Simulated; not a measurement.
# C₅H₁₅GeN: a spread of methods and bases

Aim: run C₅H₁₅GeN under a spread of inputs, and see what each costs and gives.

Program: an electronic-structure code, Gaussian basis. Level of theory: the settings change from run to run. These are calculated values, not measurements.

## Step 1: The relaxed structure

An earlier PBE0-D4 in a triple-zeta def2 set relaxation fixed the geometry.

22 atoms, charge 0, spin multiplicity 1.

Atoms are counted from 1 here; the program's logs count them from 0.

Bond lengths: C1–C2 1.519 Å, C1–H8 1.092 Å, C1–H9 1.094 Å, C1–H10 1.093 Å, C2–N3 1.458 Å, C2–H11 1.097 Å, C2–H12 1.099 Å, N3–Ge4 1.840 Å, N3–C5 1.456 Å, Ge4–H13 1.551 Å, Ge4–H14 1.537 Å, Ge4–H15 1.536 Å, C5–C6 1.524 Å, C5–C7 1.518 Å, C5–H16 1.106 Å, C6–H17 1.091 Å, C6–H18 1.093 Å, C6–H19 1.093 Å and more. Angles: C2–C1–H8 110.9°, C2–C1–H9 111.0°, C2–C1–H10 110.4°, H8–C1–H9 108.6°, H8–C1–H10 107.7°, H9–C1–H10 108.1°, C1–C2–N3 113.3°, C1–C2–H11 109.8°, C1–C2–H12 108.7°, N3–C2–H11 108.9°, N3–C2–H12 111.0°, H11–C2–H12 104.9°, C2–N3–Ge4 114.9°, C2–N3–C5 114.9°, Ge4–N3–C5 121.9°, N3–Ge4–H13 113.0°, N3–Ge4–H14 104.8°, N3–Ge4–H15 111.2° and more.

Coordinates:

```mol
C5H15GeN
  3D, bonds by distance, orders not assigned

 22 21  0  0  0  0  0  0  0  0999 V2000
    0.1026   -2.4970    0.3420 C   0  0
   -0.8189   -1.3511   -0.0390 C   0  0
   -0.2936   -0.0426    0.3314 N   0  0
   -0.9672    0.6468    1.8985 Ge  0  0
    0.0718    0.8107   -0.7906 C   0  0
    1.2317    0.2121   -1.5780 C   0  0
    0.4368    2.2114   -0.3347 C   0  0
    1.0787   -2.3879   -0.1346 H   0  0
   -0.3247   -3.4594    0.0452 H   0  0
    0.2617   -2.5156    1.4229 H   0  0
   -1.0041   -1.3659   -1.1197 H   0  0
   -1.8025   -1.5235    0.4189 H   0  0
   -2.2812    1.4444    1.6940 H   0  0
   -1.2636   -0.5821    2.7736 H   0  0
    0.0593    1.5542    2.5923 H   0  0
   -0.7879    0.9006   -1.4801 H   0  0
    1.0002   -0.7886   -1.9468 H   0  0
    1.4684    0.8363   -2.4436 H   0  0
    2.1188    0.1432   -0.9428 H   0  0
   -0.3961    2.7130    0.1663 H   0  0
    1.2889    2.1878    0.3496 H   0  0
    0.7114    2.8231   -1.1961 H   0  0
  1  2  8  0
  2  3  8  0
  3  4  8  0
  3  5  8  0
  5  6  8  0
  5  7  8  0
  1  8  8  0
  1  9  8  0
  1 10  8  0
  2 11  8  0
  2 12  8  0
  4 13  8  0
  4 14  8  0
  4 15  8  0
  5 16  8  0
  6 17  8  0
  6 18  8  0
  6 19  8  0
  7 20  8  0
  7 21  8  0
  7 22  8  0
M  END
```

## Step 2: RPBE/ANO-RCC-VTZP

The input, in.yaml:

```yaml
crystal:
  periodic: [false, false, false]
  atoms:
    - {symbol: C, position_ang: [0.102647, -2.497045, 0.342006]}
    - {symbol: C, position_ang: [-0.818878, -1.351086, -0.039015]}
    - {symbol: N, position_ang: [-0.293561, -0.042561, 0.331424]}
    - {symbol: Ge, position_ang: [-0.967169, 0.646791, 1.898522]}
    - {symbol: C, position_ang: [0.071838, 0.810728, -0.790592]}
    - {symbol: C, position_ang: [1.231660, 0.212130, -1.577960]}
    - {symbol: C, position_ang: [0.436760, 2.211413, -0.334716]}
    - {symbol: H, position_ang: [1.078695, -2.387947, -0.134568]}
    - {symbol: H, position_ang: [-0.324693, -3.459437, 0.045240]}
    - {symbol: H, position_ang: [0.261652, -2.515608, 1.422911]}
    - {symbol: H, position_ang: [-1.004139, -1.365918, -1.119681]}
    - {symbol: H, position_ang: [-1.802470, -1.523540, 0.418889]}
    - {symbol: H, position_ang: [-2.281154, 1.444409, 1.693950]}
    - {symbol: H, position_ang: [-1.263611, -0.582082, 2.773557]}
    - {symbol: H, position_ang: [0.059348, 1.554188, 2.592291]}
    - {symbol: H, position_ang: [-0.787864, 0.900640, -1.480111]}
    - {symbol: H, position_ang: [1.000177, -0.788578, -1.946831]}
    - {symbol: H, position_ang: [1.468383, 0.836313, -2.443644]}
    - {symbol: H, position_ang: [2.118820, 0.143164, -0.942800]}
    - {symbol: H, position_ang: [-0.396100, 2.713034, 0.166281]}
    - {symbol: H, position_ang: [1.288926, 2.187837, 0.349559]}
    - {symbol: H, position_ang: [0.711430, 2.823054, -1.196115]}
basis:
  gaussian: {orbitals: ANO-RCC-VTZP}
hamiltonian: {xc: {name: RPBE}}
```

Launch:

```
dft run in.yaml --threads 4 --pin off --events-out ev --progress --plain --max-ram 41984MiB --backend cuda --devices 0, --max-vram 37GiB
```

Log:

```text
Functional definition: RPBE
  name "RPBE"
  cite "Hammer, Hansen & Nørskov, Phys. Rev. B 59, 7413 (1999) doi:10.1103/PhysRevB.59.7413"
  cite "Perdew, Burke & Ernzerhof, Phys. Rev. Lett. 77, 3865 (1996) doi:10.1103/PhysRevLett.77.3865"
  parameter kappa = 0.804
  parameter beta = 0.06672455060314922
  exchange = rpbe_x(kappa = kappa, mu = beta*pi^2/3)
  correlation = pbe_c(beta = beta)
2628 factors; their error is unknown
mean field evaluation 1: about -64012.5532 eV, gradient 1.0e2 eV
mean field evaluation 2: about -63896.2822 eV, gradient 2.2e2 eV
mean field evaluation 4: about -64035.3257 eV, gradient 1.7e1 eV
mean field evaluation 8: about -64035.9035 eV, gradient 1.1e-1 eV
mean field evaluation 16: about -64035.8243 eV, gradient 7.0e-4 eV
mean field -64035.82425320 eV, -2353.2731362644 hartree, gradient 7.8e-5 eV, S^2 0.000000; 0 other end points of the search recorded, 0 dependent functions left out
reference -64035.82436266 eV, -2353.2731402870 hartree; 42, 42 occupied and 391, 391 virtual orbitals, 2628 factors
Total energy: -64035.82436266 eV, -2353.2731402870 hartree
Relativity: scalar
```

It took 4.5 s on 1 × H100 (card shared with other runs) with 4 threads of AMD EPYC 7R13, shared host.

## Step 3: wPBEh/6-31G*

Options: a grid of angular degree 23.

Edit in.yaml of step 2 so:

```diff
@@ -26,3 +26,4 @@
 basis:
-  gaussian: {orbitals: ANO-RCC-VTZP}
-hamiltonian: {xc: {name: RPBE}}
+  gaussian: {orbitals: "6-31G*", final_grid: {core_spheres: 8, valence_spheres: 7, degree: 23}}
+hamiltonian: {xc: {name: wPBEh}}
+output: {forces: true}
```

Launch:

```
dft run in.yaml --threads 4 --pin off --events-out ev --progress --plain --max-ram 41984MiB --backend cpu
```

Log (excerpt; [...] marks lines left out):

```text
Functional definition: wPBEh
  name "wPBEh"
  cite "Heyd, Scuseria & Ernzerhof, J. Chem. Phys. 118, 8207 (2003) doi:10.1063/1.1564060"
  cite "Krukau, Vydrov, Izmaylov & Scuseria, J. Chem. Phys. 125, 224106 (2006) doi:10.1063/1.2404663"
  cite "Heyd & Scuseria, J. Chem. Phys. 120, 7274 (2004) doi:10.1063/1.1668634"
  cite "Ernzerhof & Perdew, J. Chem. Phys. 109, 3313 (1998) doi:10.1063/1.476928"
  cite "Perdew, Burke & Ernzerhof, Phys. Rev. Lett. 77, 3865 (1996) doi:10.1103/PhysRevLett.77.3865"
  parent pbe
[...]
1650 factors; integrals over basis functions are off by at most 7.8e-4 eV
168 factors; integrals over basis functions are off by at most 2.4e-7 eV
[...]
mean field -63414.98524540 eV, -2330.4577235474 hartree, gradient 3.3e-5 eV, S^2 0.000000; 0 other end points of the search recorded, 0 dependent functions left out
[...]
Atom 12 at    -2.281154     1.444409     1.693950 Å, force    -0.082283     0.053188     0.020147 eV/Å
Atom 13 at    -1.263611    -0.582082     2.773557 Å, force    -0.011833    -0.053017     0.050107 eV/Å
Atom 14 at     0.059348     1.554188     2.592291 Å, force     0.042901     0.046970     0.055114 eV/Å
Atom 15 at    -0.787864     0.900640    -1.480111 Å, force    -0.053409     0.022258    -0.061282 eV/Å
Atom 16 at     1.000177    -0.788578    -1.946831 Å, force    -0.021145    -0.100281    -0.036077 eV/Å
Atom 17 at     1.468383     0.836313    -2.443644 Å, force     0.032842     0.049740    -0.090339 eV/Å
Atom 18 at     2.118820     0.143164    -0.942800 Å, force     0.074806    -0.014834     0.050737 eV/Å
Atom 19 at    -0.396100     2.713034     0.166281 Å, force    -0.080115     0.045168     0.049851 eV/Å
Atom 20 at     1.288926     2.187837     0.349559 Å, force     0.080124     0.011105     0.055523 eV/Å
Atom 21 at     0.711430     2.823054    -1.196115 Å, force     0.032410     0.072823    -0.081638 eV/Å
Dipole moment:    -0.028968     0.026820    -0.137711 e Å
```

Wall time 3.4 s (4 threads of AMD EPYC 7R13, shared host).

Largest force 0.131 eV/Å, dipole 0.69 D.

## Step 4: LC-wPBE/def2-TZVPP

This run has atoms shaken by 0.03 Å.

The input, in.yaml:

```yaml
crystal:
  periodic: [false, false, false]
  atoms:
    - {symbol: C, position_ang: [0.102827, -2.514865, 0.349615]}
    - {symbol: C, position_ang: [-0.787474, -1.371710, -0.037446]}
    - {symbol: N, position_ang: [-0.305829, -0.066607, 0.341299]}
    - {symbol: Ge, position_ang: [-0.987839, 0.669093, 1.894526]}
    - {symbol: C, position_ang: [0.051032, 0.809220, -0.801656]}
    - {symbol: C, position_ang: [1.198949, 0.203037, -1.553042]}
    - {symbol: C, position_ang: [0.470718, 2.151079, -0.360714]}
    - {symbol: H, position_ang: [1.080753, -2.379907, -0.185880]}
    - {symbol: H, position_ang: [-0.379844, -3.451236, 0.061024]}
    - {symbol: H, position_ang: [0.244155, -2.471893, 1.387483]}
    - {symbol: H, position_ang: [-1.000397, -1.352642, -1.100650]}
    - {symbol: H, position_ang: [-1.805763, -1.543351, 0.384053]}
    - {symbol: H, position_ang: [-2.294507, 1.463112, 1.697616]}
    - {symbol: H, position_ang: [-1.313969, -0.589239, 2.797747]}
    - {symbol: H, position_ang: [0.059169, 1.628797, 2.603791]}
    - {symbol: H, position_ang: [-0.833506, 0.902878, -1.433758]}
    - {symbol: H, position_ang: [1.006700, -0.801079, -2.042675]}
    - {symbol: H, position_ang: [1.447425, 0.859033, -2.438946]}
    - {symbol: H, position_ang: [2.118809, 0.142374, -0.964767]}
    - {symbol: H, position_ang: [-0.379776, 2.758029, 0.156776]}
    - {symbol: H, position_ang: [1.287022, 2.181174, 0.404855]}
    - {symbol: H, position_ang: [0.680963, 2.829443, -1.206891]}
basis:
  gaussian: {orbitals: def2-TZVPP}
hamiltonian: {xc: {name: LC-wPBE}}
```

Launch:

```
dft run in.yaml --threads 4 --pin off --events-out ev --progress --plain --max-ram 41984MiB --backend cuda --devices 0, --max-vram 37GiB
```

Log (excerpt; [...] marks lines left out):

```text
Functional definition: LC-wPBE
  name "LC-wPBE"
  cite "Vydrov & Scuseria, J. Chem. Phys. 125, 234109 (2006) doi:10.1063/1.2409292"
  cite "Heyd & Scuseria, J. Chem. Phys. 120, 7274 (2004) doi:10.1063/1.1668634"
  cite "Ernzerhof & Perdew, J. Chem. Phys. 109, 3313 (1998) doi:10.1063/1.476928"
  cite "Perdew, Burke & Ernzerhof, Phys. Rev. Lett. 77, 3865 (1996) doi:10.1103/PhysRevLett.77.3865"
  parent pbe
[...]
2298 factors; their error is unknown
746 factors; integrals over basis functions are off by at most 1.9e-5 eV
[...]
mean field -63428.73052941 eV, -2330.9628534180 hartree, gradient 5.3e-5 eV, S^2 0.000000; 0 other end points of the search recorded, 0 dependent functions left out
reference -63428.73052942 eV, -2330.9628534183 hartree; 42, 42 occupied and 402, 402 virtual orbitals, 2298 factors
Total energy: -63428.73052942 eV, -2330.9628534183 hartree
```

Wall time 2.3 s (1 × H100 (card shared with other runs) with 4 threads of AMD EPYC 7R13, shared host).

## Step 5: PBE/cc-pVDZ

Options: multiplicity 3, restricted open-shell orbitals, atoms shaken by 0.03 Å, D3(BJ) dispersion.

The input, in.yaml:

```yaml
crystal:
  periodic: [false, false, false]
  atoms:
    - {symbol: C, position_ang: [0.109088, -2.503139, 0.316084]}
    - {symbol: C, position_ang: [-0.795607, -1.361895, -0.042871]}
    - {symbol: N, position_ang: [-0.272688, -0.068735, 0.298040]}
    - {symbol: Ge, position_ang: [-0.915180, 0.624920, 1.896008]}
    - {symbol: C, position_ang: [0.044576, 0.818307, -0.813403]}
    - {symbol: C, position_ang: [1.233318, 0.193860, -1.592376]}
    - {symbol: C, position_ang: [0.381468, 2.181625, -0.330643]}
    - {symbol: H, position_ang: [1.105790, -2.439378, -0.218596]}
    - {symbol: H, position_ang: [-0.266841, -3.487383, 0.053382]}
    - {symbol: H, position_ang: [0.232850, -2.493099, 1.403569]}
    - {symbol: H, position_ang: [-0.956553, -1.420040, -1.105075]}
    - {symbol: H, position_ang: [-1.783373, -1.572739, 0.423074]}
    - {symbol: H, position_ang: [-2.262800, 1.474845, 1.672694]}
    - {symbol: H, position_ang: [-1.326695, -0.635051, 2.773216]}
    - {symbol: H, position_ang: [0.054115, 1.543068, 2.564111]}
    - {symbol: H, position_ang: [-0.760761, 0.883141, -1.476429]}
    - {symbol: H, position_ang: [0.948498, -0.796934, -1.948687]}
    - {symbol: H, position_ang: [1.459115, 0.845311, -2.456785]}
    - {symbol: H, position_ang: [2.149007, 0.137759, -0.985510]}
    - {symbol: H, position_ang: [-0.367450, 2.750062, 0.185562]}
    - {symbol: H, position_ang: [1.295176, 2.186984, 0.396918]}
    - {symbol: H, position_ang: [0.716616, 2.791437, -1.172912]}
basis:
  gaussian: {orbitals: cc-pVDZ}
magnetization: {spin_polarized: false, initial_magnetization: 2}
hamiltonian: {xc: {name: PBE}, dispersion: d3bj}
output: {forces: true}
```

Launch:

```
dft run in.yaml --threads 4 --pin off --events-out ev --progress --plain --max-ram 41984MiB --backend cpu
```

Log (excerpt; [...] marks lines left out):

```text
Functional definition: PBE
  name "PBE"
  cite "Perdew, Burke & Ernzerhof, Phys. Rev. Lett. 77, 3865 (1996) doi:10.1103/PhysRevLett.77.3865"
  parent pbe
[...]
2343 factors; their error is unknown
[...]
mean field -63413.13258556 eV, -2330.3896395543 hartree, gradient 2.4e-5 eV, S^2 2.000000; 10 other end points of the search recorded, 0 dependent functions left out
[...]
reference -63413.13263186 eV, -2330.3896412556 hartree; 43, 41 occupied and 143, 145 virtual orbitals, 2343 factors
Total energy: -63413.70607986 eV, -2330.4107150812 hartree
Atom 0 at     0.109088    -2.503139     0.316084 Å, force     1.756796    -0.024600     0.149775 eV/Å
Atom 1 at    -0.795607    -1.361895    -0.042871 Å, force     0.155577    -0.755828    -1.088156 eV/Å
Atom 2 at    -0.272688    -0.068735     0.298040 Å, force     0.215815    -1.795747    -3.733273 eV/Å
[...]
Atom 12 at    -2.262800     1.474845     1.672694 Å, force     0.262768    -0.131549     0.358728 eV/Å
Atom 13 at    -1.326695    -0.635051     2.773216 Å, force     0.256882     0.509663    -0.224644 eV/Å
Atom 14 at     0.054115     1.543068     2.564111 Å, force     0.623310     0.483718     0.585011 eV/Å
Atom 15 at    -0.760761     0.883141    -1.476429 Å, force    -2.188320    -0.189207    -1.468620 eV/Å
Atom 16 at     0.948498    -0.796934    -1.948687 Å, force     0.108574    -0.447042    -0.274116 eV/Å
Atom 17 at     1.459115     0.845311    -2.456785 Å, force     0.048708     0.190471    -0.343932 eV/Å
Atom 18 at     2.149007     0.137759    -0.985510 Å, force     0.061263    -0.077182     0.275524 eV/Å
Atom 19 at    -0.367450     2.750062     0.185562 Å, force    -1.094826     0.343675     0.441719 eV/Å
Atom 20 at     1.295176     2.186984     0.396918 Å, force    -1.180933    -0.200080    -0.971086 eV/Å
Atom 21 at     0.716616     2.791437    -1.172912 Å, force     0.173837     0.395209    -0.815863 eV/Å
Dipole moment:     0.297059    -0.329044    -0.821049 e Å
```

Wall time 15 s (4 threads of AMD EPYC 7R13, shared host).

Largest force 5.252 eV/Å, dipole 4.48 D.

## Step 6: r2SCANh/def2-SVPD

Set apart from the defaults: a grid of angular degree 23.

The input, in.yaml:

```yaml
crystal:
  periodic: [false, false, false]
  atoms:
    - {symbol: C, position_ang: [0.102647, -2.497045, 0.342006]}
    - {symbol: C, position_ang: [-0.818878, -1.351086, -0.039015]}
    - {symbol: N, position_ang: [-0.293561, -0.042561, 0.331424]}
    - {symbol: Ge, position_ang: [-0.967169, 0.646791, 1.898522]}
    - {symbol: C, position_ang: [0.071838, 0.810728, -0.790592]}
    - {symbol: C, position_ang: [1.231660, 0.212130, -1.577960]}
    - {symbol: C, position_ang: [0.436760, 2.211413, -0.334716]}
    - {symbol: H, position_ang: [1.078695, -2.387947, -0.134568]}
    - {symbol: H, position_ang: [-0.324693, -3.459437, 0.045240]}
    - {symbol: H, position_ang: [0.261652, -2.515608, 1.422911]}
    - {symbol: H, position_ang: [-1.004139, -1.365918, -1.119681]}
    - {symbol: H, position_ang: [-1.802470, -1.523540, 0.418889]}
    - {symbol: H, position_ang: [-2.281154, 1.444409, 1.693950]}
    - {symbol: H, position_ang: [-1.263611, -0.582082, 2.773557]}
    - {symbol: H, position_ang: [0.059348, 1.554188, 2.592291]}
    - {symbol: H, position_ang: [-0.787864, 0.900640, -1.480111]}
    - {symbol: H, position_ang: [1.000177, -0.788578, -1.946831]}
    - {symbol: H, position_ang: [1.468383, 0.836313, -2.443644]}
    - {symbol: H, position_ang: [2.118820, 0.143164, -0.942800]}
    - {symbol: H, position_ang: [-0.396100, 2.713034, 0.166281]}
    - {symbol: H, position_ang: [1.288926, 2.187837, 0.349559]}
    - {symbol: H, position_ang: [0.711430, 2.823054, -1.196115]}
basis:
  gaussian: {orbitals: def2-SVPD, final_grid: {core_spheres: 8, valence_spheres: 7, degree: 23}}
hamiltonian: {xc: {name: r2SCANh}}
output: {forces: true}
```

Launch:

```
dft run in.yaml --threads 4 --pin off --events-out ev --progress --plain --max-ram 41984MiB --backend cuda --devices 0, --max-vram 37GiB
```

Log (excerpt; [...] marks lines left out):

```text
Functional definition: r2SCANh
  name "r2SCANh"
  cite "Bursch, Neugebauer, Ehlert & Grimme, J. Chem. Phys. 156, 134105 (2022) doi:10.1063/5.0086040"
  cite "Furness, Kaplan, Ning, Perdew & Sun, J. Phys. Chem. Lett. 11, 8208 (2020) doi:10.1021/acs.jpclett.0c02405"
  cite "Furness, Kaplan, Ning, Perdew & Sun, J. Phys. Chem. Lett. 11, 9248 (2020) doi:10.1021/acs.jpclett.0c03077"
  parent r2scan
[...]
2392 factors; their error is unknown
[...]
mean field -63421.28369109 eV, -2330.6891871576 hartree, gradient 5.8e-5 eV, S^2 0.000000; 0 other end points of the search recorded, 0 dependent functions left out
[...]
reference -63421.28370489 eV, -2330.6891876644 hartree; 42, 42 occupied and 236, 236 virtual orbitals, 2392 factors
Total energy: -63421.28370489 eV, -2330.6891876644 hartree
Atom 0 at     0.102647    -2.497045     0.342006 Å, force    -0.028365    -0.015103    -0.015769 eV/Å
[...]
Atom 12 at    -2.281154     1.444409     1.693950 Å, force     0.055835    -0.034074     0.005488 eV/Å
Atom 13 at    -1.263611    -0.582082     2.773557 Å, force     0.019326     0.067520    -0.059738 eV/Å
Atom 14 at     0.059348     1.554188     2.592291 Å, force    -0.060395    -0.042689    -0.038894 eV/Å
Atom 15 at    -0.787864     0.900640    -1.480111 Å, force    -0.155698     0.020171    -0.117972 eV/Å
Atom 16 at     1.000177    -0.788578    -1.946831 Å, force    -0.044692    -0.154522    -0.056594 eV/Å
Atom 17 at     1.468383     0.836313    -2.443644 Å, force     0.035111     0.091388    -0.139120 eV/Å
Atom 18 at     2.118820     0.143164    -0.942800 Å, force     0.135307    -0.008768     0.106165 eV/Å
Atom 19 at    -0.396100     2.713034     0.166281 Å, force    -0.123511     0.065064     0.071114 eV/Å
Atom 20 at     1.288926     2.187837     0.349559 Å, force     0.141662    -0.009970     0.101661 eV/Å
Atom 21 at     0.711430     2.823054    -1.196115 Å, force     0.041099     0.092934    -0.130417 eV/Å
Dipole moment:    -0.015828     0.020205    -0.147006 e Å
```

It took 1.8 s on 1 × H100 (card shared with other runs) with 4 threads of AMD EPYC 7R13, shared host.

Largest force 0.196 eV/Å, dipole 0.72 D.

## Step 7: B97/def2-mTZVP

This run has atoms shaken by 0.08 Å, relativity set to scalar.

The input, in.yaml:

```yaml
crystal:
  periodic: [false, false, false]
  atoms:
    - {symbol: C, position_ang: [0.198983, -2.470160, 0.305326]}
    - {symbol: C, position_ang: [-0.785387, -1.355408, -0.095321]}
    - {symbol: N, position_ang: [-0.363226, -0.093194, 0.463331]}
    - {symbol: Ge, position_ang: [-0.918404, 0.681605, 1.815744]}
    - {symbol: C, position_ang: [0.038599, 0.831804, -0.876231]}
    - {symbol: C, position_ang: [1.197594, 0.233968, -1.728621]}
    - {symbol: C, position_ang: [0.479806, 2.172695, -0.304210]}
    - {symbol: H, position_ang: [1.080342, -2.298137, -0.155306]}
    - {symbol: H, position_ang: [-0.407093, -3.430743, 0.051970]}
    - {symbol: H, position_ang: [0.254820, -2.595876, 1.437893]}
    - {symbol: H, position_ang: [-0.957981, -1.344624, -1.112681]}
    - {symbol: H, position_ang: [-1.938405, -1.458490, 0.313442]}
    - {symbol: H, position_ang: [-2.409414, 1.492820, 1.611263]}
    - {symbol: H, position_ang: [-1.258987, -0.801855, 2.803675]}
    - {symbol: H, position_ang: [0.103721, 1.532047, 2.562405]}
    - {symbol: H, position_ang: [-0.867275, 0.843712, -1.566956]}
    - {symbol: H, position_ang: [1.195396, -0.921254, -1.866586]}
    - {symbol: H, position_ang: [1.356378, 0.785079, -2.544872]}
    - {symbol: H, position_ang: [2.215512, 0.247454, -0.811708]}
    - {symbol: H, position_ang: [-0.263885, 2.850149, 0.196243]}
    - {symbol: H, position_ang: [1.147615, 2.127252, 0.316425]}
    - {symbol: H, position_ang: [0.646096, 2.778599, -1.193991]}
basis:
  gaussian: {orbitals: def2-mTZVP}
hamiltonian: {xc: {name: B97}, pseudopotentials: {relativity: scalar}}
output: {forces: true}
```

Launch:

```
dft run in.yaml --threads 4 --pin off --events-out ev --progress --plain --max-ram 41984MiB --backend cpu
```

Log (excerpt; [...] marks lines left out):

```text
Functional definition: B97
  name "B97"
  cite "Becke, J. Chem. Phys. 107, 8554 (1997) doi:10.1063/1.475007"
[...]
      + integral(e_c_pw_opposite_spin*poly(b97_u_opposite, cos0, cos1, cos2))
1918 factors; integrals over basis functions are off by at most 1.1e-3 eV
[...]
mean field -63899.31479806 eV, -2348.2565063173 hartree, gradient 1.4e-5 eV, S^2 0.000000; 0 other end points of the search recorded, 0 dependent functions left out
[...]
reference -63899.31483279 eV, -2348.2565075938 hartree; 42, 42 occupied and 153, 153 virtual orbitals, 1918 factors
Total energy: -63899.31483279 eV, -2348.2565075938 hartree
Relativity: scalar
Atom 0 at     0.198983    -2.470160     0.305326 Å, force    -5.950176    -2.237438     2.612376 eV/Å
Atom 1 at    -0.785387    -1.355408    -0.095321 Å, force    -2.808883    -0.537777     4.759561 eV/Å
[...]
Atom 12 at    -2.409414     1.492820     1.611263 Å, force     1.514166    -0.654229     0.319638 eV/Å
Atom 13 at    -1.258987    -0.801855     2.803675 Å, force     0.319231     2.170707    -1.034783 eV/Å
Atom 14 at     0.103721     1.532047     2.562405 Å, force     0.028693     0.169297    -0.018287 eV/Å
Atom 15 at    -0.867275     0.843712    -1.566956 Å, force     0.638265     0.402600     1.112968 eV/Å
Atom 16 at     1.195396    -0.921254    -1.866586 Å, force    -0.541878     2.150664    -0.377461 eV/Å
Atom 17 at     1.356378     0.785079    -2.544872 Å, force     1.027406     1.986468    -3.296383 eV/Å
Atom 18 at     2.215512     0.247454    -0.811708 Å, force    -2.524873     0.359172    -3.180043 eV/Å
Atom 19 at    -0.263885     2.850149     0.196243 Å, force    -0.350900    -1.086546    -0.308460 eV/Å
Atom 20 at     1.147615     2.127252     0.316425 Å, force     8.075723    -0.787174     6.089916 eV/Å
Atom 21 at     0.646096     2.778599    -1.193991 Å, force     1.057572     0.353358     0.045574 eV/Å
Dipole moment:     0.184272     0.173031    -0.492195 e Å
```

Run time: 9 s. Hardware: 4 threads of AMD EPYC 7R13, shared host.

Largest force 11.493 eV/Å, dipole 2.66 D.

[end of part 1 of 2]
